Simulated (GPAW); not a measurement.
# FeSi2 (Linzhiite) (P4/mmm) in GPAW: further runs

One crystal, FeSi2 (Linzhiite), is run at these levels: PBEsol+D3(BJ)+ATM, PBEsol+D4, RPBE; tasks: relaxation of cell and atoms, single point.

Program: GPAW 26.7.0. These are calculated values, not measurements. Logs are shortened: lines on timing, memory, paths and dates and some standing lists are left out, and cuts for length are marked. The log counts tension as positive stress, the text compression.

## Step 1: The structure

The structure is tetragonal, space group P4/mmm (No. 123). Conventional cell: a = 2.684 Å, b = 2.684 Å, c = 5.128 Å, α = 90.00°, β = 90.00°, γ = 90.00°. Fe (site symmetry 4/mmm) is surrounded by 8 Si at 2.35 Å and 4 Fe at 2.68 Å. Around Si (site symmetry 4mm) lie 4 Fe at 2.35 Å and 5 Si at 2.36 to 2.68 Å.

## Step 2: Relaxation of cell and atoms, PBEsol+D3(BJ)+ATM, collinear spin, ferromagnetic start

The input, run.py:

```python
from ase import Atoms
from ase.calculators.mixing import SumCalculator
from ase.filters import FrechetCellFilter
from ase.io import write
from ase.optimize import BFGS
from dftd3.ase import DFTD3
from gpaw import GPAW, PW, setup_paths

setup_paths.insert(0, '.')

atoms = Atoms(['Fe', 'Si', 'Si'],
              cell=[[2.684, 0.0, 0.0],
                    [0.0, 2.684, 0.0],
                    [0.0, 0.0, 5.128]],
              scaled_positions=[[0.0, 0.0, 0.0],
                                [0.5, 0.5, 0.73],
                                [0.5, 0.5, 0.27]],
              pbc=True)
atoms.set_initial_magnetic_moments([3.0, 0.0, 0.0])

calc = GPAW(mode=PW(600),
            xc='PBEsol',
            kpts={'size': (7, 7, 4), 'gamma': True},
            occupations={'name': 'fermi-dirac', 'width': 0.05},
            nbands=19,
            convergence={'density': 1e-05, 'forces': 0.0001},
            maxiter=150,
            txt='gpaw.txt')
atoms.calc = SumCalculator([calc, DFTD3(damping='d3bj', params_tweaks=dict(method='pbesol', atm=True))])
opt = BFGS(FrechetCellFilter(atoms), trajectory='relax.traj', logfile='-')
done = opt.run(fmax=0.02, steps=60)
calc.write('gs.gpw')
write('result.traj', atoms)
print('Converged:', done)
print('Cell:', atoms.cell.cellpar().round(4))
print('Volume:', round(atoms.get_volume(), 4))
print(atoms.get_scaled_positions().round(5))
```

Potentials or basis: PAW data sets generated in the run's folder for this functional, pw.

Command:

```sh
gpaw-setup -f PBEsol Fe Si
OMP_NUM_THREADS=1 python run.py
```

gpaw.txt:

```text
__  _  _
 | _ |_)|_||  |
 |__||  | ||/\| - 26.7.0

Input parameters:
  mode=PW(ecut=600.0),
  convergence={'density': 1e-05, 'forces': 0.0001},
  kpts=MonkhorstPack(size=(7, 7, 4), gamma=True),
  maxiter=150,
  nbands=19,
  occupations=Occupations(name='fermi-dirac', width=0.05),
  xc=XC(name='PBEsol')

Diagonalizing LCAO Hamiltonian
Converting LCAO to pw mode
   .------.
  /|      |
 * |      |
 | | Si   |
 | |      |
 | | Si   |
 | .------.
 |/      /
 Fe-----*

Atoms  # Å, Bohr magnetons
|   | symbol |        x |        y |        z |    initial magnetic moments |
|---|--------|----------|----------|----------|-----------------------------|
| 0 |     Fe | 0.000000 | 0.000000 | 0.000000 | ( 0.0000,  0.0000,  3.0000) |
| 1 |     Si | 1.342000 | 1.342000 | 3.743440 | ( 0.0000,  0.0000,  0.0000) |
| 2 |     Si | 1.342000 | 1.342000 | 1.384560 | ( 0.0000,  0.0000,  0.0000) |

Unit cell  # Å
| periodic |        x |        y |        z |  lengths |    angles |
|----------|----------|----------|----------|----------|-----------|
|      yes | 2.684000 | 0.000000 | 0.000000 | 2.684000 | 90.000000 |
|      yes | 0.000000 | 2.684000 | 0.000000 | 2.684000 | 90.000000 |
|      yes | 0.000000 | 0.000000 | 5.128000 | 5.128000 | 90.000000 |

Number of symmetries: 16
Symmetry operations  # r_c * U_cc + t_c -> r_c
|    | kind |            matrix            |
|----|------|------------------------------|
|  0 |  E   |  1, 0, 0,  0, 1, 0,  0, 0, 1 |
|  1 |  σ   |  1, 0, 0,  0, 1, 0,  0, 0,-1 |
|  2 |  σ   |  1, 0, 0,  0,-1, 0,  0, 0, 1 |
|  3 |  C2  |  1, 0, 0,  0,-1, 0,  0, 0,-1 |
|  4 |  σ   |  0, 1, 0,  1, 0, 0,  0, 0, 1 |
|  5 |  C2  |  0, 1, 0,  1, 0, 0,  0, 0,-1 |
|  6 |  C4  |  0, 1, 0, -1, 0, 0,  0, 0, 1 |
|  7 |  S4  |  0, 1, 0, -1, 0, 0,  0, 0,-1 |
|  8 |  C4  |  0,-1, 0,  1, 0, 0,  0, 0, 1 |
[... 210 lines left out ...]
No gap
No difference between direct/indirect transitions

Stress tensor  # eV/Ang^3
|         x |         y |        z |
|-----------|-----------|----------|
| -0.011586 |  0.000000 | 0.000000 |
|  0.000000 | -0.011586 | 0.000000 |
|  0.000000 |  0.000000 | 0.006836 |

Forces  # eV/Ang
|       x |       y |        z |
|---------|---------|----------|
| 0.00000 | 0.00000 |  0.00000 |  # Fe   0
| 0.00000 | 0.00000 | -0.39593 |  # Si   1
[... 285 lines left out ...]
Symmetry operations  # r_c * U_cc + t_c -> r_c
|    | kind |            matrix            |
|----|------|------------------------------|
|  0 |  E   |  1, 0, 0,  0, 1, 0,  0, 0, 1 |
|  1 |  σ   |  1, 0, 0,  0, 1, 0,  0, 0,-1 |
|  2 |  σ   |  1, 0, 0,  0,-1, 0,  0, 0, 1 |
|  3 |  C2  |  1, 0, 0,  0,-1, 0,  0, 0,-1 |
|  4 |  σ   |  0, 1, 0,  1, 0, 0,  0, 0, 1 |
|  5 |  C2  |  0, 1, 0,  1, 0, 0,  0, 0,-1 |
|  6 |  C4  |  0, 1, 0, -1, 0, 0,  0, 0, 1 |
|  7 |  S4  |  0, 1, 0, -1, 0, 0,  0, 0,-1 |
|  8 |  C4  |  0,-1, 0,  1, 0, 0,  0, 0, 1 |
[... 212 lines left out ...]
Stress tensor  # eV/Ang^3
|         x |         y |         z |
|-----------|-----------|-----------|
| -0.019602 |  0.000000 |  0.000000 |
|  0.000000 | -0.019602 |  0.000000 |
|  0.000000 |  0.000000 | -0.021496 |

Forces  # eV/Ang
|       x |        y |        z |
|---------|----------|----------|
| 0.00000 |  0.00000 |  0.00000 |  # Fe   0
| 0.00000 |  0.00000 |  0.12334 |  # Si   1
| 0.00000 | -0.00000 | -0.12334 |  # Si   2

Interpolating wave functions to new cell
[... 7 lines left out ...]
Atoms  # Å, Bohr magnetons
|   | symbol |         x |         y |        z |    initial magnetic moments |
|---|--------|-----------|-----------|----------|-----------------------------|
| 0 |     Fe | -0.000000 | -0.000000 | 0.000000 | ( 0.0000,  0.0000,  0.1226) |
| 1 |     Si |  1.336678 |  1.336678 | 3.698436 | ( 0.0000,  0.0000, -0.0031) |
| 2 |     Si |  1.336678 |  1.336678 | 1.390123 | ( 0.0000,  0.0000, -0.0031) |

Unit cell  # Å
| periodic |         x |         y |        z |  lengths |    angles |
|----------|-----------|-----------|----------|----------|-----------|
|      yes |  2.673355 | -0.000000 | 0.000000 | 2.673355 | 90.000000 |
|      yes | -0.000000 |  2.673355 | 0.000000 | 2.673355 | 90.000000 |
|      yes | -0.000000 |  0.000000 | 5.088559 | 5.088559 | 90.000000 |

Number of symmetries: 16
Symmetry operations  # r_c * U_cc + t_c -> r_c
|    | kind |            matrix            |
|----|------|------------------------------|
|  0 |  E   |  1, 0, 0,  0, 1, 0,  0, 0, 1 |
|  1 |  σ   |  1, 0, 0,  0, 1, 0,  0, 0,-1 |
|  2 |  σ   |  1, 0, 0,  0,-1, 0,  0, 0, 1 |
|  3 |  C2  |  1, 0, 0,  0,-1, 0,  0, 0,-1 |
|  4 |  σ   |  0, 1, 0,  1, 0, 0,  0, 0, 1 |
|  5 |  C2  |  0, 1, 0,  1, 0, 0,  0, 0,-1 |
|  6 |  C4  |  0, 1, 0, -1, 0, 0,  0, 0, 1 |
|  7 |  S4  |  0, 1, 0, -1, 0, 0,  0, 0,-1 |
|  8 |  C4  |  0,-1, 0,  1, 0, 0,  0, 0, 1 |
[... 207 lines left out ...]
Stress tensor  # eV/Ang^3
|         x |         y |         z |
|-----------|-----------|-----------|
| -0.021960 | -0.000000 |  0.000000 |
| -0.000000 | -0.021960 |  0.000000 |
|  0.000000 |  0.000000 | -0.023498 |

Forces  # eV/Ang
|        x |        y |        z |
|----------|----------|----------|
| -0.00000 |  0.00000 |  0.00000 |  # Fe   0
|  0.00000 |  0.00000 |  0.07911 |  # Si   1
|  0.00000 | -0.00000 | -0.07911 |  # Si   2

Interpolating wave functions to new cell
[... 7 lines left out ...]
Atoms  # Å, Bohr magnetons
|   | symbol |         x |         y |        z |    initial magnetic moments |
|---|--------|-----------|-----------|----------|-----------------------------|
| 0 |     Fe | -0.000000 | -0.000000 | 0.000000 | ( 0.0000,  0.0000,  0.1227) |
| 1 |     Si |  1.335290 |  1.335290 | 3.696198 | ( 0.0000,  0.0000, -0.0031) |
| 2 |     Si |  1.335290 |  1.335290 | 1.386863 | ( 0.0000,  0.0000, -0.0031) |

Unit cell  # Å
| periodic |         x |        y |        z |  lengths |    angles |
|----------|-----------|----------|----------|----------|-----------|
|      yes |  2.670579 | 0.000000 | 0.000000 | 2.670579 | 90.000000 |
|      yes |  0.000000 | 2.670579 | 0.000000 | 2.670579 | 90.000000 |
|      yes | -0.000000 | 0.000000 | 5.083061 | 5.083061 | 90.000000 |

Number of symmetries: 16
Symmetry operations  # r_c * U_cc + t_c -> r_c
|    | kind |            matrix            |
|----|------|------------------------------|
|  0 |  E   |  1, 0, 0,  0, 1, 0,  0, 0, 1 |
|  1 |  σ   |  1, 0, 0,  0, 1, 0,  0, 0,-1 |
|  2 |  σ   |  1, 0, 0,  0,-1, 0,  0, 0, 1 |
|  3 |  C2  |  1, 0, 0,  0,-1, 0,  0, 0,-1 |
|  4 |  σ   |  0, 1, 0,  1, 0, 0,  0, 0, 1 |
|  5 |  C2  |  0, 1, 0,  1, 0, 0,  0, 0,-1 |
|  6 |  C4  |  0, 1, 0, -1, 0, 0,  0, 0, 1 |
|  7 |  S4  |  0, 1, 0, -1, 0, 0,  0, 0,-1 |
|  8 |  C4  |  0,-1, 0,  1, 0, 0,  0, 0, 1 |
[... 207 lines left out ...]
Stress tensor  # eV/Ang^3
|         x |         y |         z |
|-----------|-----------|-----------|
| -0.026857 |  0.000000 |  0.000000 |
|  0.000000 | -0.026857 |  0.000000 |
|  0.000000 |  0.000000 | -0.028104 |

Forces  # eV/Ang
|       x |        y |        z |
|---------|----------|----------|
| 0.00000 |  0.00000 |  0.00000 |  # Fe   0
| 0.00000 |  0.00000 |  0.00535 |  # Si   1
| 0.00000 | -0.00000 | -0.00535 |  # Si   2

# Writing to gs.gpw (mode='')
```

It took 4.2 min on 1 thread of Intel Xeon at 2.50GHz (Skylake/Cascade Lake), shared host; peak memory 0.27 GiB.

What came out:

- Free energy: -23.6911 eV
- Relaxed volume: 12.08 Å³/atom
- Relaxed cell: a = 2.671 Å, b = 2.671 Å, c = 5.083 Å, α = 90.00°, β = 90.00°, γ = 90.00°
- Space group after relaxing (to 0.05 Å): P4/mmm (No. 123)
- Energy gained by relaxing: 4.6 meV/atom
- Ionic steps: 5
- Pressure after relaxing: 0.0 GPa
- Band gap on the k mesh: none (metal or under the smearing width)
- Net moment: 0.11 μB per cell
- Site moments: Fe +0.12; Si -0.00 μB
- Dispersion energy per atom: -0.361 eV

Stress tensor (GPa, compression positive):
```
-0.04  0.00  0.00
 0.00 -0.04  0.00
 0.00  0.00  0.09
```

The path:
| step | energy change (eV) | largest force (eV/Å) | pressure (GPa) | volume (Å³) |
| --- | --- | --- | --- | --- |
| 1 | 0.0000 | 0.4032 | -3.35 | 36.94 |
| 2 | -0.0066 | 0.2372 | -2.85 | 36.81 |
| 3 | -0.0128 | 0.1167 | -1.09 | 36.42 |
| 4 | -0.0133 | 0.0724 | -0.74 | 36.37 |
| 5 | -0.0137 | 0.0014 | 0.00 | 36.25 |

Final structure:
```
Fe Si
1.0
     2.67058    0.00000    0.00000
     0.00000    2.67058    0.00000
     0.00000    0.00000    5.08306
Fe Si
1 2
Direct
  0.00000 0.00000 0.00000
  0.50000 0.50000 0.72716
  0.50000 0.50000 0.27284
```

Levels at points of the mesh, in eV from the Fermi level:
Spin up:
| k point | band 6 | band 7 | band 8 | band 9 | band 10 | band 11 |
| --- | --- | --- | --- | --- | --- | --- |
| (0.00, 0.00, 0.00) | -1.56 | -1.56 | -0.64 | 4.59 | 4.59 | 6.66 |
| (0.00, 0.00, 0.50) | -1.61 | -1.61 | -0.64 | 2.56 | 5.80 | 5.80 |
Spin down:
```tsv
k point	band 4	band 5	band 6	band 7	band 8	band 9	band 10	band 11	band 12	band 13
(0.00, 0.00, 0.00)	-3.58	-1.67	-1.49	-1.49	-0.57	4.59	4.59	6.66	7.12	8.04
(0.00, 0.00, 0.50)	-3.56	-2.46	-1.54	-1.54	-0.57	2.64	5.79	5.79	6.29	6.73
```

Caveat: each step starts from the last one's moments, so a moment once lost doesn't come back; the real-space grid changes only in steps as the cell moves; pairwise dispersion overbinds metals, which lowers pressure and volume.

## Step 3: Relaxation of cell and atoms, PBEsol+D4, collinear spin, ferromagnetic start

Edit run.py of step 2 so:

```diff
@@ -5,3 +5,3 @@
 from ase.optimize import BFGS
-from dftd3.ase import DFTD3
+from dftd4.ase import DFTD4
 from gpaw import GPAW, PW, setup_paths
@@ -28,3 +28,3 @@
             txt='gpaw.txt')
-atoms.calc = SumCalculator([calc, DFTD3(damping='d3bj', params_tweaks=dict(method='pbesol', atm=True))])
+atoms.calc = SumCalculator([calc, DFTD4(method='pbesol')])
 opt = BFGS(FrechetCellFilter(atoms), trajectory='relax.traj', logfile='-')
```

Potentials or basis: PAW data sets generated in the run's folder for this functional, pw.

Command:

```sh
gpaw-setup -f PBEsol Fe Si
OMP_NUM_THREADS=1 python run.py
```

Run time: 4.3 min. Hardware: 1 thread of Intel Xeon at 2.50GHz (Skylake/Cascade Lake), shared host; peak memory 0.27 GiB.

It converged, with:

```yaml
Free_energy: -23.4034 eV
Relaxed_volume: 12.15 Å³/atom
Relaxed_cell: a = 2.676 Å, b = 2.676 Å, c = 5.091 Å, α = 90.00°, β = 90.00°, γ = 90.00°
Space_group_after_relaxing_to_0.05_Å: P4/mmm (No. 123)
Energy_gained_by_relaxing: 3.2 meV/atom
Ionic_steps: 5
Pressure_after_relaxing: 0.0 GPa
Band_gap_on_the_k_mesh: none (metal or under the smearing width)
Net_moment: 0.12 μB per cell
Site_moments: Fe +0.13; Si -0.00 μB
Dispersion_energy_per_atom: -0.264 eV
```

Step by step:
```
step  energy change (eV)  largest force (eV/Å)  pressure (GPa)  volume (Å³)
   1              0.0000                0.3946           -2.29        36.94
   2             -0.0051                0.2265           -2.02        36.85
   3             -0.0090                0.0806           -1.01        36.61
   4             -0.0093                0.0567           -0.70        36.56
   5             -0.0096                0.0003            0.01        36.45
```

Final structure:
```
CELL_PARAMETERS angstrom
2.67566 0.00000 0.00000
0.00000 2.67566 0.00000
0.00000 0.00000 5.09080
ATOMIC_POSITIONS crystal
Fe 0.00000 0.00000 0.00000
Si 0.50000 0.50000 0.72735
Si 0.50000 0.50000 0.27265
```

Levels at points of the mesh, in eV from the Fermi level:
Spin up:
```tsv
k point	band 5	band 6	band 7	band 8	band 9	band 10	band 11	band 12
(0.00, 0.00, 0.00)	-1.76	-1.55	-1.55	-0.65	4.56	4.56	6.64	7.08
(0.00, 0.00, 0.50)	-2.44	-1.60	-1.60	-0.65	2.54	5.76	5.76	6.29
```
Spin down:
| k point | band 4 | band 5 | band 6 | band 7 | band 8 | band 9 | band 10 | band 11 | band 12 | band 13 |
| --- | --- | --- | --- | --- | --- | --- | --- | --- | --- | --- |
| (0.00, 0.00, 0.00) | -3.55 | -1.65 | -1.48 | -1.48 | -0.57 | 4.56 | 4.56 | 6.64 | 7.12 | 8.03 |
| (0.00, 0.00, 0.50) | -3.53 | -2.44 | -1.53 | -1.53 | -0.57 | 2.63 | 5.75 | 5.75 | 6.30 | 6.70 |

Caveat: each step starts from the last one's moments, so a moment once lost doesn't come back; the real-space grid changes only in steps as the cell moves; pairwise dispersion overbinds metals, which lowers pressure and volume.

(Continued in part 2 of 2.)
